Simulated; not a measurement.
**C3H9InSSi: one molecule under many settings**

Aim: run C3H9InSSi under a spread of inputs, and see what each costs and gives.

Program: an electronic-structure code, Gaussian basis. Level of theory: the settings change from run to run. These are calculated values, not measurements.

### 1 The relaxed structure

An earlier PBE0-D4 in a triple-zeta def2 set relaxation fixed the geometry. In takes a core potential in def2 sets; no spin-orbit term is included.

SMILES `C/C=[C](\[InH2])[SiH2]S`, 15 atoms, charge 0, spin multiplicity 1.

Atoms are counted from 1 here; the program's logs count them from 0.

Bond lengths: C1–C2 1.491 Å, C1–H7 1.095 Å, C1–H8 1.092 Å, C1–H9 1.095 Å, C2–C3 1.334 Å, C2–H10 1.095 Å, C3–In4 2.191 Å, C3–Si5 1.828 Å, In4–H11 1.724 Å, In4–H12 1.726 Å, Si5–S6 2.195 Å, Si5–H13 1.489 Å, Si5–H14 1.486 Å, S6–H15 1.345 Å. Angles: C2–C1–H7 110.9°, C2–C1–H8 111.8°, C2–C1–H9 110.7°, H7–C1–H8 108.4°, H7–C1–H9 106.5°, H8–C1–H9 108.3°, C1–C2–C3 126.2°, C1–C2–H10 113.8°, C3–C2–H10 120.0°, C2–C3–In4 129.7°, C2–C3–Si5 126.1°, In4–C3–Si5 103.5°, C3–In4–H11 118.5°, C3–In4–H12 117.5°, H11–In4–H12 123.3°, C3–Si5–S6 101.5°, C3–Si5–H13 118.7°, C3–Si5–H14 114.5° and more.

### 2 B3LYP/def2-mTZVP

Set apart from the defaults: charge -1, multiplicity 2, atoms shaken by 0.08 Å, D4 dispersion.

Input file in.yaml:

```yaml
crystal:
  periodic: [false, false, false]
  atoms:
    - {symbol: C, position_ang: [0.902217, -1.135485, 2.000009]}
    - {symbol: C, position_ang: [1.078752, -0.151990, 0.956322]}
    - {symbol: C, position_ang: [0.265278, 0.009749, -0.296810]}
    - {symbol: In, position_ang: [-1.620240, -0.930124, -0.793550]}
    - {symbol: Si, position_ang: [0.389562, 1.407626, -1.572954]}
    - {symbol: S, position_ang: [-1.589907, 1.571368, -2.228561]}
    - {symbol: H, position_ang: [0.674803, -0.658303, 3.019027]}
    - {symbol: H, position_ang: [0.011135, -1.783456, 1.757047]}
    - {symbol: H, position_ang: [1.768681, -1.572734, 2.058926]}
    - {symbol: H, position_ang: [1.909363, 0.621464, 1.206345]}
    - {symbol: H, position_ang: [-1.518568, -2.155523, -2.079799]}
    - {symbol: H, position_ang: [-2.722128, -0.927150, 0.506137]}
    - {symbol: H, position_ang: [1.225297, 2.742115, -1.105752]}
    - {symbol: H, position_ang: [1.136251, 0.946384, -2.612820]}
    - {symbol: H, position_ang: [-1.991981, 2.196887, -1.015880]}
basis:
  gaussian: {orbitals: def2-mTZVP}
total_charge: -1
magnetization: {spin_polarized: true, initial_magnetization: 1}
hamiltonian: {xc: {name: B3LYP}, dispersion: d4}
output: {forces: true}
```

Run with:

```console
$ dft run in.yaml --threads 2 --pin off --events-out ev --progress --plain --max-ram 20480MiB --backend cpu
```

The program printed, shortened:

```text
Functional definition: B3LYP
  name "B3LYP"
  cite "Stephens, Devlin, Chabalowski & Frisch, J. Phys. Chem. 98, 11623 (1994) doi:10.1021/j100096a001"
  cite "Becke, Phys. Rev. A 38, 3098 (1988) doi:10.1103/PhysRevA.38.3098"
  cite "Lee, Yang & Parr, Phys. Rev. B 37, 785 (1988) doi:10.1103/PhysRevB.37.785"
  cite "Vosko, Wilk & Nusair, Can. J. Phys. 58, 1200 (1980) doi:10.1139/p80-159"
[...]
1667 factors; integrals over basis functions are off by at most 1.1e-3 eV
[...]
mean field -27146.18920493 eV, -997.6040529331 hartree, gradient 2.2e-6 eV, S^2 0.761668; 4 other end points of the search recorded, 0 dependent functions left out
[...]
reference -27146.18956404 eV, -997.6040661303 hartree; 40, 39 occupied and 124, 125 virtual orbitals, 1667 factors
Total energy: -27146.99021987 eV, -997.6334896892 hartree
Atom 0 at     0.902217    -1.135485     2.000009 Å, force    -5.996589     2.068464     0.880517 eV/Å
Atom 1 at     1.078752    -0.151990     0.956322 Å, force    -1.475296     3.526988    -4.573684 eV/Å
Atom 2 at     0.265278     0.009749    -0.296810 Å, force     2.710785     0.682533     3.623330 eV/Å
Atom 3 at    -1.620240    -0.930124    -0.793550 Å, force     0.179082    -1.065758    -0.085089 eV/Å
Atom 4 at     0.389562     1.407626    -1.572954 Å, force     1.839074     0.606591     4.330228 eV/Å
Atom 5 at    -1.589907     1.571368    -2.228561 Å, force    -1.783321     1.568851    -0.141009 eV/Å
Atom 6 at     0.674803    -0.658303     3.019027 Å, force     0.230713    -0.523516    -1.066092 eV/Å
Atom 7 at     0.011135    -1.783456     1.757047 Å, force     1.158663     0.142505     0.327392 eV/Å
Atom 8 at     1.768681    -1.572734     2.058926 Å, force     4.666173    -3.406544     0.926147 eV/Å
Atom 9 at     1.909363     0.621464     1.206345 Å, force    -1.218738    -1.073503    -0.695222 eV/Å
Atom 10 at    -1.518568    -2.155523    -2.079799 Å, force    -0.218913     0.201074     0.105413 eV/Å
Atom 11 at    -2.722128    -0.927150     0.506137 Å, force    -0.558310    -0.278624     0.496926 eV/Å
Atom 12 at     1.225297     2.742115    -1.105752 Å, force    -0.997312    -1.126468    -0.427844 eV/Å
Atom 13 at     1.136251     0.946384    -2.612820 Å, force     1.263948    -0.749963    -2.695124 eV/Å
Atom 14 at    -1.991981     2.196887    -1.015880 Å, force     0.200040    -0.572630    -1.005888 eV/Å
Dipole moment:     0.035137     0.284719     0.108724 e Å
```

It took 26 s on 2 threads of AMD EPYC 7R13, shared host; peak memory 0.83 GiB.

Largest force 6.404 eV/Å, ⟨S²⟩ 0.762.

### 3 r2SCAN50/x2c-TZVPPall

This run has unrestricted orbitals, D3(BJ) with three-body dispersion, relativity set to none.

Input file in.yaml:

```yaml
crystal:
  periodic: [false, false, false]
  atoms:
    - {symbol: C, position_ang: [0.912875, -1.068144, 2.013154]}
    - {symbol: C, position_ang: [1.079933, -0.073124, 0.915772]}
    - {symbol: C, position_ang: [0.323063, 0.026622, -0.178538]}
    - {symbol: In, position_ang: [-1.547595, -0.995439, -0.685886]}
    - {symbol: Si, position_ang: [0.489152, 1.288152, -1.491104]}
    - {symbol: S, position_ang: [-1.600652, 1.554030, -2.107665]}
    - {symbol: H, position_ang: [0.805466, -0.567766, 2.981015]}
    - {symbol: H, position_ang: [0.038783, -1.703789, 1.853848]}
    - {symbol: H, position_ang: [1.796451, -1.710681, 2.090971]}
    - {symbol: H, position_ang: [1.916698, 0.616630, 1.068368]}
    - {symbol: H, position_ang: [-1.551890, -2.090462, -2.017068]}
    - {symbol: H, position_ang: [-2.864412, -0.843320, 0.419546]}
    - {symbol: H, position_ang: [1.077264, 2.610508, -1.140910]}
    - {symbol: H, position_ang: [1.096863, 0.790299, -2.752012]}
    - {symbol: H, position_ang: [-1.971988, 2.166484, -0.969492]}
basis:
  gaussian: {orbitals: x2c-TZVPPall}
magnetization: {spin_polarized: true, initial_magnetization: 0}
hamiltonian: {xc: {name: r2SCAN50}, dispersion: d3bjatm, pseudopotentials: {relativity: none}}
```

Run with:

```console
$ dft run in.yaml --threads 2 --pin off --events-out ev --progress --plain --max-ram 20480MiB --backend cuda --devices 0, --max-vram 18GiB
```

The program printed, shortened:

```text
Functional definition: r2SCAN50
  name "r2SCAN50"
  cite "Bursch, Neugebauer, Ehlert & Grimme, J. Chem. Phys. 156, 134105 (2022) doi:10.1063/5.0086040"
  cite "Furness, Kaplan, Ning, Perdew & Sun, J. Phys. Chem. Lett. 11, 8208 (2020) doi:10.1021/acs.jpclett.0c02405"
  cite "Furness, Kaplan, Ning, Perdew & Sun, J. Phys. Chem. Lett. 11, 9248 (2020) doi:10.1021/acs.jpclett.0c03077"
  parent r2scan
[...]
2567 factors; their error is unknown
[...]
mean field -175346.23757072 eV, -6443.8553767752 hartree, gradient 8.9e-6 eV, S^2 0.000000; 1 other end points of the search recorded, 0 dependent functions left out
reference -175346.23758283 eV, -6443.8553772204 hartree; 53, 53 occupied and 310, 310 virtual orbitals, 2567 factors
WARN: the results are in doubt because the basis set is contracted for relativity, which is off
Total energy: -175346.41941932 eV, -6443.8620595881 hartree
In doubt: the basis set is contracted for relativity, which is off
```

Wall time 4.9 s (1 × H100 (card shared with other runs) with 2 threads of AMD EPYC 7R13, shared host); peak host memory 1.1 GiB.

⟨S²⟩ 0.000. The log holds a warning on this run.

### 4 PBE0-DH/def2-TZVP

This run has charge -1, multiplicity 2, relativity set to scalar.

in.yaml, as its differences from that of step 3:

```diff
@@ -19,4 +19,6 @@
 basis:
-  gaussian: {orbitals: x2c-TZVPPall}
-magnetization: {spin_polarized: true, initial_magnetization: 0}
-hamiltonian: {xc: {name: r2SCAN50}, dispersion: d3bjatm, pseudopotentials: {relativity: none}}
+  gaussian: {orbitals: def2-TZVP}
+total_charge: -1
+magnetization: {spin_polarized: true, initial_magnetization: 1}
+hamiltonian: {xc: {name: PBE0-DH}, pseudopotentials: {relativity: scalar}}
+output: {forces: true}
```

Launched as before.

The program printed, shortened:

```text
Functional definition: PBE0-DH
  name "PBE0-DH"
  cite "Brémond & Adamo, J. Chem. Phys. 135, 024106 (2011) doi:10.1063/1.3604569"
  cite "Perdew, Burke & Ernzerhof, Phys. Rev. Lett. 77, 3865 (1996) doi:10.1103/PhysRevLett.77.3865"
[...]
1965 factors; integrals over basis functions are off by at most 1.1e-3 eV
[...]
mean field -27169.21662556 eV, -998.4502950328 hartree, gradient 3.3e-6 eV, S^2 0.757344; 6 other end points of the search recorded, 0 dependent functions left out
17 core orbitals not correlated: weight in the atoms' cores, before any rotation towards them, 1.000 or more for the frozen orbitals, at most 0.000 for the correlated occupied ones
reference -27169.21666262 eV, -998.4502963947 hartree; 23, 22 occupied and 231, 232 virtual orbitals, 1965 factors
second order -37.27407135 eV of doubles, -0.00000000 eV of singles
[...]
Atom 5 at    -1.600652     1.554030    -2.107665 Å, force     0.191169     0.720080    -0.310532 eV/Å
Atom 6 at     0.805466    -0.567766     2.981015 Å, force    -0.020922    -0.044524    -0.039988 eV/Å
Atom 7 at     0.038783    -1.703789     1.853848 Å, force     0.122523     0.095728    -0.053649 eV/Å
Atom 8 at     1.796451    -1.710681     2.090971 Å, force     0.065337    -0.019372     0.010204 eV/Å
Atom 9 at     1.916698     0.616630     1.068368 Å, force     0.022094    -0.090729    -0.036202 eV/Å
Atom 10 at    -1.551890    -2.090462    -2.017068 Å, force    -0.096954     0.143317    -0.214684 eV/Å
Atom 11 at    -2.864412    -0.843320     0.419546 Å, force    -0.063279     0.069346     0.001869 eV/Å
Atom 12 at     1.077264     2.610508    -1.140910 Å, force     0.043550     0.039033    -0.052836 eV/Å
Atom 13 at     1.096863     0.790299    -2.752012 Å, force    -0.015853     0.100726    -0.075177 eV/Å
Atom 14 at    -1.971988     2.166484    -0.969492 Å, force     0.056173    -0.131662    -0.093533 eV/Å
Dipole moment:     0.451906     0.682735     0.212017 e Å
```

It took 7 s on 1 × H100 (card shared with other runs) with 2 threads of AMD EPYC 7R13, shared host; peak host memory 1.9 GiB.

Largest force 1.215 eV/Å, ⟨S²⟩ 0.757.

### 5 RPBE/def2-SVP

Options: D3(BJ) dispersion.

in.yaml, as its differences from that of step 4:

```diff
@@ -19,6 +19,4 @@
 basis:
-  gaussian: {orbitals: def2-TZVP}
-total_charge: -1
-magnetization: {spin_polarized: true, initial_magnetization: 1}
-hamiltonian: {xc: {name: PBE0-DH}, pseudopotentials: {relativity: scalar}}
+  gaussian: {orbitals: def2-SVP}
+hamiltonian: {xc: {name: RPBE}, dispersion: d3bj}
 output: {forces: true}
```

Run with:

```console
$ dft run in.yaml --threads 2 --pin off --events-out ev --progress --plain --max-ram 20480MiB --backend cpu
```

The program printed, shortened:

```text
Functional definition: RPBE
  name "RPBE"
  cite "Hammer, Hansen & Nørskov, Phys. Rev. B 59, 7413 (1999) doi:10.1103/PhysRevB.59.7413"
  cite "Perdew, Burke & Ernzerhof, Phys. Rev. Lett. 77, 3865 (1996) doi:10.1103/PhysRevLett.77.3865"
[...]
1713 factors; their error is unknown
[...]
mean field -27136.04843948 eV, -997.2313866767 hartree, gradient 3.8e-5 eV, S^2 0.000000; 0 other end points of the search recorded, 0 dependent functions left out
[...]
reference -27136.04849424 eV, -997.2313886889 hartree; 39, 39 occupied and 110, 110 virtual orbitals, 1713 factors
Total energy: -27138.76516202 eV, -997.3312243883 hartree
Atom 0 at     0.912875    -1.068144     2.013154 Å, force    -0.033607     0.092895    -0.140914 eV/Å
Atom 1 at     1.079933    -0.073124     0.915772 Å, force     0.257597    -0.174077     0.565138 eV/Å
[...]
Atom 5 at    -1.600652     1.554030    -2.107665 Å, force    -0.170953    -0.318792    -0.421959 eV/Å
Atom 6 at     0.805466    -0.567766     2.981015 Å, force    -0.036982     0.236552     0.502003 eV/Å
Atom 7 at     0.038783    -1.703789     1.853848 Å, force    -0.450402    -0.312120    -0.110543 eV/Å
Atom 8 at     1.796451    -1.710681     2.090971 Å, force     0.445554    -0.322796     0.065734 eV/Å
Atom 9 at     1.916698     0.616630     1.068368 Å, force     0.426222     0.355346     0.072725 eV/Å
Atom 10 at    -1.551890    -2.090462    -2.017068 Å, force    -0.001153    -0.189852    -0.233324 eV/Å
Atom 11 at    -2.864412    -0.843320     0.419546 Å, force    -0.228555     0.035343     0.194980 eV/Å
Atom 12 at     1.077264     2.610508    -1.140910 Å, force     0.123150     0.294709     0.067322 eV/Å
Atom 13 at     1.096863     0.790299    -2.752012 Å, force     0.109614    -0.087534    -0.275558 eV/Å
Atom 14 at    -1.971988     2.166484    -0.969492 Å, force    -0.100918     0.184336     0.409388 eV/Å
Dipole moment:     0.300388     0.248445     0.319679 e Å
```

Run time: 3 s. Hardware: 2 threads of AMD EPYC 7R13, shared host.

Largest force 0.821 eV/Å, dipole 2.42 D.

[end of part 1 of 2]
